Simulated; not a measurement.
**HfTe3: interstitial Si**

What does interstitial Si do to the electrons of HfTe3 (P2_1/m host)? The defect is relaxed in a supercell and its densities are compared with the perfect crystal's.

Method: DFT PBE, scalar-relativistic, plane waves, PAW.

### 1 The structure to begin with

It takes space group P2_1/m (No. 11, monoclinic). Conventional cell: a = 5.947 Å, b = 3.985 Å, c = 10.419 Å, α = 90.00°, β = 97.83°, γ = 90.00°. Hf (site symmetry m) is surrounded by 8 Te at 2.93 to 3.19 Å. Te (site symmetry m) has 2 Te at 2.77 to 3.18 Å and 2 Hf at 2.95 Å in its first shell of neighbours. Around Te (site symmetry m) lie 4 Hf at 2.93 to 3.19 Å. Around Te (site symmetry m) lie 2 Te at 2.77 to 3.18 Å and 2 Hf at 2.97 Å.

Structure file:

```cif
data_structure
_symmetry_space_group_name_H-M 'P 1'
_symmetry_Int_Tables_number 1
_cell_length_a 11.9546
_cell_length_b 13.2916
_cell_length_c 14.3164
_cell_angle_alpha 107.069
_cell_angle_beta 97.418
_cell_angle_gamma 111.141
_cell_volume 1956.55
loop_
_atom_site_label
_atom_site_type_symbol
_atom_site_fract_x
_atom_site_fract_y
_atom_site_fract_z
_atom_site_occupancy
Hf1 Hf 0.78617 0.94520 0.00931 1
Hf2 Hf 0.28617 0.44520 0.00931 1
Hf3 Hf 0.03617 0.19520 0.25931 1
Hf4 Hf 0.53617 0.69520 0.25931 1
Hf5 Hf 0.28617 0.44520 0.50931 1
Hf6 Hf 0.78617 0.94520 0.50931 1
Hf7 Hf 0.53617 0.69520 0.75931 1
Hf8 Hf 0.03617 0.19520 0.75931 1
Hf9 Hf 0.96383 0.80480 0.24069 1
Hf10 Hf 0.46383 0.30480 0.24069 1
Hf11 Hf 0.21383 0.05480 0.49069 1
Hf12 Hf 0.71383 0.55480 0.49069 1
Hf13 Hf 0.46383 0.30480 0.74069 1
Hf14 Hf 0.96383 0.80480 0.74069 1
Hf15 Hf 0.71383 0.55480 0.99069 1
Hf16 Hf 0.21383 0.05480 0.99069 1
Te1 Te 0.98785 0.66783 0.04716 1
Te2 Te 0.48785 0.16783 0.04716 1
Te3 Te 0.23785 0.91783 0.29716 1
Te4 Te 0.73785 0.41783 0.29716 1
Te5 Te 0.48785 0.16783 0.54716 1
Te6 Te 0.98785 0.66783 0.54716 1
Te7 Te 0.73785 0.41783 0.79716 1
Te8 Te 0.23785 0.91783 0.79716 1
Te9 Te 0.76215 0.08217 0.20284 1
Te10 Te 0.26215 0.58217 0.20284 1
Te11 Te 0.01215 0.33217 0.45284 1
Te12 Te 0.51215 0.83217 0.45284 1
Te13 Te 0.26215 0.58217 0.70284 1
Te14 Te 0.76215 0.08217 0.70284 1
Te15 Te 0.51215 0.83217 0.95284 1
Te16 Te 0.01215 0.33217 0.95284 1
Te17 Te 0.72208 0.77161 0.12816 1
Te18 Te 0.22208 0.27161 0.12816 1
Te19 Te 0.97208 0.02161 0.37816 1
Te20 Te 0.47208 0.52161 0.37816 1
Te21 Te 0.22208 0.27161 0.62816 1
Te22 Te 0.72208 0.77161 0.62816 1
Te23 Te 0.47208 0.52161 0.87816 1
Te24 Te 0.97208 0.02161 0.87816 1
Te25 Te 0.02792 0.97839 0.12184 1
Te26 Te 0.52792 0.47839 0.12184 1
Te27 Te 0.27792 0.22839 0.37184 1
Te28 Te 0.77792 0.72839 0.37184 1
Te29 Te 0.52792 0.47839 0.62184 1
Te30 Te 0.02792 0.97839 0.62184 1
Te31 Te 0.77792 0.72839 0.87184 1
Te32 Te 0.27792 0.22839 0.87184 1
Te33 Te 0.87525 0.54858 0.16309 1
Te34 Te 0.37525 0.04858 0.16309 1
Te35 Te 0.12525 0.79858 0.41309 1
Te36 Te 0.62525 0.29858 0.41309 1
Te37 Te 0.37525 0.04858 0.66309 1
Te38 Te 0.87525 0.54858 0.66309 1
Te39 Te 0.62525 0.29858 0.91309 1
Te40 Te 0.12525 0.79858 0.91309 1
Te41 Te 0.87475 0.20142 0.08691 1
Te42 Te 0.37475 0.70142 0.08691 1
Te43 Te 0.12475 0.45142 0.33691 1
Te44 Te 0.62475 0.95142 0.33691 1
Te45 Te 0.37475 0.70142 0.58691 1
Te46 Te 0.87475 0.20142 0.58691 1
Te47 Te 0.62475 0.95142 0.83691 1
Te48 Te 0.12475 0.45142 0.83691 1
```

The runs take a perfect supercell of 64 atoms; the defect goes to fractional position (0.750, 0.167, 0.833).

### 2 The perfect supercell

Contents of input.yaml:

```yaml
crystal:
  lattice:
    - [-4.527647, 3.984508, -10.321598]
    - [-7.365859, 3.984508, 10.321598]
    - [11.893506, 7.969015, 1.0e-06]
  atoms:
    - { symbol: Hf, position: [0.786174, 0.945199, 0.009314] }
    - { symbol: Hf, position: [0.286174, 0.445199, 0.009314] }
    - { symbol: Hf, position: [0.036174, 0.195199, 0.259314] }
    - { symbol: Hf, position: [0.536174, 0.695199, 0.259314] }
    - { symbol: Hf, position: [0.286174, 0.445199, 0.509314] }
    - { symbol: Hf, position: [0.786174, 0.945199, 0.509314] }
    - { symbol: Hf, position: [0.536174, 0.695199, 0.759314] }
    - { symbol: Hf, position: [0.036174, 0.195199, 0.759314] }
    - { symbol: Hf, position: [0.963826, 0.804801, 0.240686] }
    - { symbol: Hf, position: [0.463826, 0.304801, 0.240686] }
    - { symbol: Hf, position: [0.213826, 0.054801, 0.490686] }
    - { symbol: Hf, position: [0.713826, 0.554801, 0.490686] }
    - { symbol: Hf, position: [0.463826, 0.304801, 0.740686] }
    - { symbol: Hf, position: [0.963826, 0.804801, 0.740686] }
    - { symbol: Hf, position: [0.713826, 0.554801, 0.990686] }
    - { symbol: Hf, position: [0.213826, 0.054801, 0.990686] }
    - { symbol: Te, position: [0.987851, 0.667825, 0.047162] }
    - { symbol: Te, position: [0.487851, 0.167825, 0.047162] }
    - { symbol: Te, position: [0.237851, 0.917825, 0.297162] }
    - { symbol: Te, position: [0.737851, 0.417825, 0.297162] }
    - { symbol: Te, position: [0.487851, 0.167825, 0.547162] }
    - { symbol: Te, position: [0.987851, 0.667825, 0.547162] }
    - { symbol: Te, position: [0.737851, 0.417825, 0.797162] }
    - { symbol: Te, position: [0.237851, 0.917825, 0.797162] }
    - { symbol: Te, position: [0.762149, 0.082175, 0.202838] }
    - { symbol: Te, position: [0.262149, 0.582175, 0.202838] }
    - { symbol: Te, position: [0.012149, 0.332175, 0.452838] }
    - { symbol: Te, position: [0.512149, 0.832175, 0.452838] }
    - { symbol: Te, position: [0.262149, 0.582175, 0.702838] }
    - { symbol: Te, position: [0.762149, 0.082175, 0.702838] }
    - { symbol: Te, position: [0.512149, 0.832175, 0.952838] }
    - { symbol: Te, position: [0.012149, 0.332175, 0.952838] }
    - { symbol: Te, position: [0.722079, 0.771609, 0.128156] }
    - { symbol: Te, position: [0.222079, 0.271609, 0.128156] }
    - { symbol: Te, position: [0.972079, 0.021609, 0.378156] }
    - { symbol: Te, position: [0.472079, 0.521609, 0.378156] }
    - { symbol: Te, position: [0.222079, 0.271609, 0.628156] }
    - { symbol: Te, position: [0.722079, 0.771609, 0.628156] }
    - { symbol: Te, position: [0.472079, 0.521609, 0.878156] }
    - { symbol: Te, position: [0.972079, 0.021609, 0.878156] }
    - { symbol: Te, position: [0.027921, 0.978391, 0.121844] }
    - { symbol: Te, position: [0.527921, 0.478391, 0.121844] }
    - { symbol: Te, position: [0.277921, 0.228391, 0.371844] }
    - { symbol: Te, position: [0.777921, 0.728391, 0.371844] }
    - { symbol: Te, position: [0.527921, 0.478391, 0.621844] }
    - { symbol: Te, position: [0.027921, 0.978391, 0.621844] }
    - { symbol: Te, position: [0.777921, 0.728391, 0.871844] }
    - { symbol: Te, position: [0.277921, 0.228391, 0.871844] }
    - { symbol: Te, position: [0.875246, 0.548576, 0.163089] }
    - { symbol: Te, position: [0.375246, 0.048576, 0.163089] }
    - { symbol: Te, position: [0.125246, 0.798576, 0.413089] }
    - { symbol: Te, position: [0.625246, 0.298576, 0.413089] }
    - { symbol: Te, position: [0.375246, 0.048576, 0.663089] }
    - { symbol: Te, position: [0.875246, 0.548576, 0.663089] }
    - { symbol: Te, position: [0.625246, 0.298576, 0.913089] }
    - { symbol: Te, position: [0.125246, 0.798576, 0.913089] }
    - { symbol: Te, position: [0.874754, 0.201424, 0.086911] }
    - { symbol: Te, position: [0.374754, 0.701424, 0.086911] }
    - { symbol: Te, position: [0.124754, 0.451424, 0.336911] }
    - { symbol: Te, position: [0.624754, 0.951424, 0.336911] }
    - { symbol: Te, position: [0.374754, 0.701424, 0.586911] }
    - { symbol: Te, position: [0.874754, 0.201424, 0.586911] }
    - { symbol: Te, position: [0.624754, 0.951424, 0.836911] }
    - { symbol: Te, position: [0.124754, 0.451424, 0.836911] }
basis:
  ecutwfc: 420
  fft_grid_basis: typed
kpoints:
  mp_grid: { grid: [1, 1, 1] }
hamiltonian:
  xc: pbe
  pseudopotentials: { kind: paw }
scf:
  occupations: { method: gaussian, width: 0.05 }
output:
  forces: true
  stress: false
  eigenvalues: true
  bader: false
  write_density: true
  volumetric_format: npy
```

Launch:

```bash
$ dft run input.yaml --threads 8 --pin off --max-ram 16384MiB --backend cpu --events-out ev --progress --plain --runs-dir out
```

Output, shortened:

```text
Warning: RAYON_NUM_THREADS=8 ignored (pool sized by the plan → 8); use --threads N
[...]
Pseudopotentials: kind: paw
Pseudopotential: Hf, paw, valence charge 26, recommended cutoff 420 eV (normal), Hf.paw
Pseudopotential: Te, paw, valence charge 16, recommended cutoff 420 eV (normal), Te.paw
Functional definition: PBE
[...]
Crystal: 64 atoms, lattice volume = 1956.553 Å³
Basis set: ecut = 420 eV, 38223 PW (Γ), exchange–correlation on 160×180×192 points (8 copies of the dense FFT grid, shifted against one another)
Bands: 711, of which v1, the nominal top of the filled ones, is band 592 counted from 1 (591 counted from 0)
Symmetry: 16 space group operations
[...]
SCF converged after 12 iterations
Free energy (F): -586618.201291 eV
[...]
E sigma→0 (E₀):  -586618.141716 eV
Entropy (-TS):   -0.119150 eV (-1.862 meV/atom)
Fermi energy:    10.712827 eV
[...]
--- Forces (eV/Å), atoms counted from 1 ---
  atom   1  Hf    -0.02360305     0.00582010     0.53992243
  atom   2  Hf    -0.02360305     0.00582010     0.53992243
  atom   3  Hf    -0.02360305     0.00582010     0.53992243
  atom   4  Hf    -0.02360305     0.00582010     0.53992243
  atom   5  Hf    -0.02360305     0.00582010     0.53992243
  atom   6  Hf    -0.02360305     0.00582010     0.53992243
  atom   7  Hf    -0.02360305     0.00582010     0.53992243
  atom   8  Hf    -0.02360305     0.00582010     0.53992243
[...]
--- Band table (eV) ---
[...]
```

Wall time 29 s (8 threads of Arm Neoverse V2, shared host); peak memory 3.5 GiB.

### 3 Relaxing the defect cell

Atoms within 3.2 Å of the site are nudged at random by about 0.03 Å, and the nearest get small starting moments, so that symmetry and spin can break.

input.yaml, as its differences from that of step 2:

```diff
@@ -35,5 +35,5 @@
     - { symbol: Te, position: [0.262149, 0.582175, 0.702838] }
-    - { symbol: Te, position: [0.762149, 0.082175, 0.702838] }
+    - { symbol: Te, position: [0.7592257637, 0.0800977796, 0.7020716388], spin: 0.5 }
     - { symbol: Te, position: [0.512149, 0.832175, 0.952838] }
-    - { symbol: Te, position: [0.012149, 0.332175, 0.952838] }
+    - { symbol: Te, position: [0.0095192642, 0.3317478207, 0.9523007289] }
     - { symbol: Te, position: [0.722079, 0.771609, 0.128156] }
@@ -60,3 +60,3 @@
     - { symbol: Te, position: [0.875246, 0.548576, 0.663089] }
-    - { symbol: Te, position: [0.625246, 0.298576, 0.913089] }
+    - { symbol: Te, position: [0.6262953093, 0.2956136726, 0.9118562668], spin: 0.5 }
     - { symbol: Te, position: [0.125246, 0.798576, 0.913089] }
@@ -68,4 +68,7 @@
     - { symbol: Te, position: [0.874754, 0.201424, 0.586911] }
-    - { symbol: Te, position: [0.624754, 0.951424, 0.836911] }
+    - { symbol: Te, position: [0.6252561428, 0.9493545657, 0.8368066152], spin: 0.5 }
     - { symbol: Te, position: [0.124754, 0.451424, 0.836911] }
+    - { symbol: Si, position: [0.7478489085, 0.1653084208, 0.8373742547], spin: 0.5 }
+magnetization:
+  spin_polarized: true
 basis:
@@ -83,5 +86,10 @@
   stress: false
-  eigenvalues: true
+  eigenvalues: false
   bader: false
-  write_density: true
+  write_density: false
   volumetric_format: npy
+  populations: true
+relax:
+  adjacent_minimum: "off"
+  max_steps: 30
+  f_tol: 0.05
```

Launch:

```bash
$ dft run input.yaml --threads 8 --pin off --max-ram 16384MiB --backend cpu --events-out ev --progress --plain --runs-dir out
```

Output:

```text
settings of this run that can trade accuracy for cost: output.eigenvalues: false. Do not mix this run's numbers with those of runs without the same settings; the input reference describes each key
Warning: RAYON_NUM_THREADS=8 ignored (pool sized by the plan → 8); use --threads N
Engine: dft, aarch64-unknown-linux-gnu
[... 3 set-up lines as earlier in the session ...]
Pseudopotential: Si, paw, valence charge 4, recommended cutoff 420 eV (normal), Si.paw
[... 1 set-up line as earlier in the session ...]
  parameter kappa = 0.804
  parameter beta = 0.06672455060314922
  exchange = pbe_x(kappa = kappa, mu = beta*pi^2/3)
  correlation = pbe_c(beta = beta)
Crystal: 65 atoms, lattice volume = 1956.553 Å³
Basis set: ecut = 420 eV, 38223 PW (Γ), exchange–correlation on 160×180×192 points (8 copies of the dense FFT grid, shifted against one another)
Bands: 714, of which v1, the nominal top of the filled ones, is band 594 counted from 1 (593 counted from 0)
Symmetry: 1 space group operations
Space group: P1 (ITA 1), of the structure as read, at distance tolerance 1.3e-4 Å
Magnetic group: BNS 1.1 (UNI 1), of the structure as read, at distance tolerance 1.3e-4 Å
k-points: 1
Non-local potential: Hf, projectors of the file, l = 0: 3, l = 1: 2, l = 2: 2, l = 3: 3
Non-local potential: Te, projectors of the file, l = 0: 2, l = 1: 2, l = 2: 2, l = 3: 2
Non-local potential: Si, projectors of the file, l = 0: 2, l = 1: 2, l = 2: 2
PAW form: soft (Blöchl's): semilocal exchange-correlation on the pseudo side does not see the compensation charge
PAW one-centre angular grid: Hf, 590 points (default); XC on 64 Gauss nodes
PAW one-centre angular grid: Te, 590 points (default); XC on 64 Gauss nodes
PAW one-centre angular grid: Si, 110 points (default); XC on 64 Gauss nodes
Initial density: superposition of atomic densities (chi_scale 0.1, normalization cell, long waves kept (reshape's long-wave potential 0.45 eV rms))
Starting moments: Σ|m| = 2 μB on 4 of 65 sites
Initial wavefunctions: pseudopotential atomic-orbital guess
Functional: x = pbe(κ = 0.804, μ = 0.2195149727645171), c = pbe(β = 0.06672455060314922)
SCF iter   1: F=—  HF=-587309.986486 eV  |F-HF|=—  |Δ(HF+E_count)|=         —  Δρ=3.41e-2 (↑3.41e-2 ↓3.38e-2)  dr2=5.72e2  dr2_m=5.69e-2  M=0.262 μB ∫|m|=0.796 μB  β_m=0.30  ethr=3.10e-3  ⟨swp⟩=6.0  Hψ=5111  notcnv=0
Mixer restart at iter 1: flushing history
preconditioner: auto → Kerker (q_TF=auto, 2.511 Å⁻¹)  [metal: Δε(μ)=0.039 eV  Ē_g=11.559 eV  σ=0.050 eV  W_gap=0.42  n_scr=526 (ndim 8)  ℏωp=20.2 eV  f_vac=0.051  D(μ)=35.59/eV (n_scr^D=198)]
spin=Collinear: Kerker preconditioning applied to the charge; magnetization (m = ρ↑ − ρ↓) channel mixes plain (no charge-response kernel on spin).
SCF iter   2: F=—  HF=-587273.791866 eV  |F-HF|=—  |Δ(HF+E_count)|=    3.62e1  Δρ=1.90e-2 (↑1.90e-2 ↓1.87e-2)  dr2=2.23e2  dr2_m=3.06e-2  M=0.374 μB ∫|m|=0.747 μB  β_m=0.45  ethr=3.10e-3  ⟨swp⟩=2.0  Hψ=2237  notcnv=0  defer=226
preconditioner: auto → Resta (q_TF=auto, 2.511 Å⁻¹)  ε∞=4.3  [insulator: Δε(μ)=0.052 eV  Ē_g=11.055 eV  σ=0.050 eV  W_gap=0.54  n_scr=526 (ndim 8)  ℏωp=20.2 eV  f_vac=0.040  D(μ)=23.56/eV (n_scr^D=102)  ε∞_Penn≈4.3]
spin=Collinear: Resta preconditioning applied to the charge; magnetization (m = ρ↑ − ρ↓) channel mixes plain (no charge-response kernel on spin).
SCF iter   3: F=—  HF=-587249.388224 eV  |F-HF|=—  |Δ(HF+E_count)|=    2.44e1  Δρ=6.11e-3 (↑6.08e-3 ↓6.11e-3)  dr2=6.59e0  dr2_m=7.92e-3  M=0.203 μB ∫|m|=0.409 μB  β_m=0.45  ethr=3.10e-3  ⟨swp⟩=3.0  Hψ=2028  notcnv=0  defer=226
SCF iter   4: F=—  HF=-587248.921671 eV  |F-HF|=—  |Δ(HF+E_count)|=   4.67e-1  Δρ=3.82e-3 (↑3.72e-3 ↓3.82e-3)  dr2=1.80e0  dr2_m=3.00e-3  M=0.231 μB ∫|m|=0.373 μB  β_m=0.58  ethr=5.55e-4  ⟨swp⟩=4.0  Hψ=2840  notcnv=0  defer=222
[... 172 lines left out ...]
    - { symbol: Te, position: [0.2763078604056778, 0.22837567079293686, 0.3696302509600002] }
    - { symbol: Te, position: [0.7763684994130635, 0.7266671235340197, 0.3696735903610551] }
    - { symbol: Te, position: [0.5263699761503611, 0.47854541644634174, 0.6189753982263331] }
    - { symbol: Te, position: [0.024693980221339618, 0.9742356908127483, 0.6204545188883341] }
    - { symbol: Te, position: [0.7787493866326914, 0.72980279448602, 0.8701109520558904] }
    - { symbol: Te, position: [0.2760006017944059, 0.22558745051456328, 0.8731668348213213] }
    - { symbol: Te, position: [0.8696157490806636, 0.5443243535904847, 0.1661883038664175] }
    - { symbol: Te, position: [0.3695020240512807, 0.04496891072259557, 0.16751504286294522] }
    - { symbol: Te, position: [0.12332846836270683, 0.7949469818017643, 0.4132635652577854] }
    - { symbol: Te, position: [0.6198427685245613, 0.29447117560321806, 0.4153682653173657] }
    - { symbol: Te, position: [0.3686244582236573, 0.04341554859786145, 0.6652567814372815] }
    - { symbol: Te, position: [0.8799470757253915, 0.5425676147067487, 0.659040576542642] }
    - { symbol: Te, position: [0.6054055812020143, 0.29712185697609883, 0.9206553098662683] }
    - { symbol: Te, position: [0.12259809931653082, 0.7912585088976867, 0.9149509619614753] }
    - { symbol: Te, position: [0.8710387302811946, 0.2004886886841889, 0.08665289019561893] }
    - { symbol: Te, position: [0.37703706272515425, 0.7018817174380478, 0.08507438123378451] }
    - { symbol: Te, position: [0.12752656262490256, 0.4507336312210002, 0.33322131226939566] }
    - { symbol: Te, position: [0.624952922765043, 0.9525276482578743, 0.33499597077823284] }
    - { symbol: Te, position: [0.37911637696809924, 0.7025045090468184, 0.5854889844225515] }
    - { symbol: Te, position: [0.8800305275516556, 0.20266712085602218, 0.5849891787892614] }
    - { symbol: Te, position: [0.6257721555201915, 0.9530490051284161, 0.8396567661639391] }
    - { symbol: Te, position: [0.1305400864586768, 0.45000460918912966, 0.8340608211008205] }
    - { symbol: Si, position: [0.7856906836654951, 0.27998005218755534, 0.8398935149814843] }
--- Löwdin populations: 65 sites ---
  site symbol       q [e]    m [muB]
     0     Hf     25.6588    -0.0000
     1     Hf     25.6676    -0.0000
     2     Hf     25.6525     0.0000
     3     Hf     25.6585    -0.0000
     4     Hf     25.6519     0.0000
     5     Hf     25.6589     0.0000
     6     Hf     25.6588    -0.0000
     7     Hf     25.6745     0.0000
     8     Hf     25.6600     0.0000
     9     Hf     25.6514     0.0000
    10     Hf     25.6519     0.0000
    11     Hf     25.6536    -0.0000
    12     Hf     25.6753     0.0000
    13     Hf     25.6563    -0.0000
    14     Hf     25.6786     0.0000
    15     Hf     25.6546    -0.0000
    16     Te     16.0371    -0.0000
    17     Te     16.0200     0.0000
    18     Te     15.9981    -0.0000
    19     Te     16.0330     0.0000
    20     Te     16.0420    -0.0000
    21     Te     16.0361     0.0000
    22     Te     15.8384     0.0000
    23     Te     16.0438     0.0000
    24     Te     16.0282    -0.0000
    25     Te     16.0328     0.0000
    26     Te     16.0235    -0.0000
    27     Te     16.0237     0.0000
    28     Te     16.0181     0.0000
    29     Te     15.8700    -0.0000
    30     Te     16.0255    -0.0000
    31     Te     15.8785     0.0000
    32     Te     16.0662    -0.0000
    33     Te     16.0948     0.0000
    34     Te     16.0837    -0.0000
    35     Te     16.0802     0.0000
    36     Te     16.0630    -0.0000
    37     Te     16.0952     0.0000
    38     Te     16.0780     0.0000
    39     Te     16.0914     0.0000
    40     Te     16.0879     0.0000
    41     Te     16.0825     0.0000
    42     Te     16.0874     0.0000
    43     Te     16.0663     0.0000
    44     Te     16.1064     0.0000
    45     Te     16.0794    -0.0000
    46     Te     16.1046     0.0000
    47     Te     16.0991     0.0000
    48     Te     16.0491    -0.0000
    49     Te     16.0482     0.0000
    50     Te     16.0178     0.0000
    51     Te     16.0404    -0.0000
    52     Te     16.0484    -0.0000
    53     Te     16.0258     0.0000
    54     Te     15.8749     0.0000
    55     Te     16.0459    -0.0000
    56     Te     16.0516     0.0000
    57     Te     16.0172    -0.0000
    58     Te     16.0428    -0.0000
    59     Te     16.0219    -0.0000
    60     Te     16.0490    -0.0000
    61     Te     16.0889    -0.0000
    62     Te     16.0602    -0.0000
    63     Te     16.0733    -0.0000
    64     Si      3.9674    -0.0000
  spilling = 0.003030 (of n_electrons = 1188.000000)
settings of this run that can trade accuracy for cost: output.eigenvalues: false. Do not mix this run's numbers with those of runs without the same settings; the input reference describes each key
```

It took 14 min on 8 threads of Arm Neoverse V2, shared host; peak memory 7.8 GiB.

```tsv
step	energy from step 1 (eV)	largest force component (eV/Å)
1	0.000	9.601
2	-3.144	2.154
3	-4.395	1.278
4	-4.675	0.508
5	-4.753	0.285
6	-4.786	0.173
7	-4.849	0.410
8	-4.941	0.621
9	-5.066	0.609
10	-5.217	0.250
11	-5.328	0.213
12	-5.403	0.111
13	-5.416	0.182
14	-5.420	0.162
15	-5.425	0.029
16	-5.425	0.029
```

(Continued in part 2 of 3.)
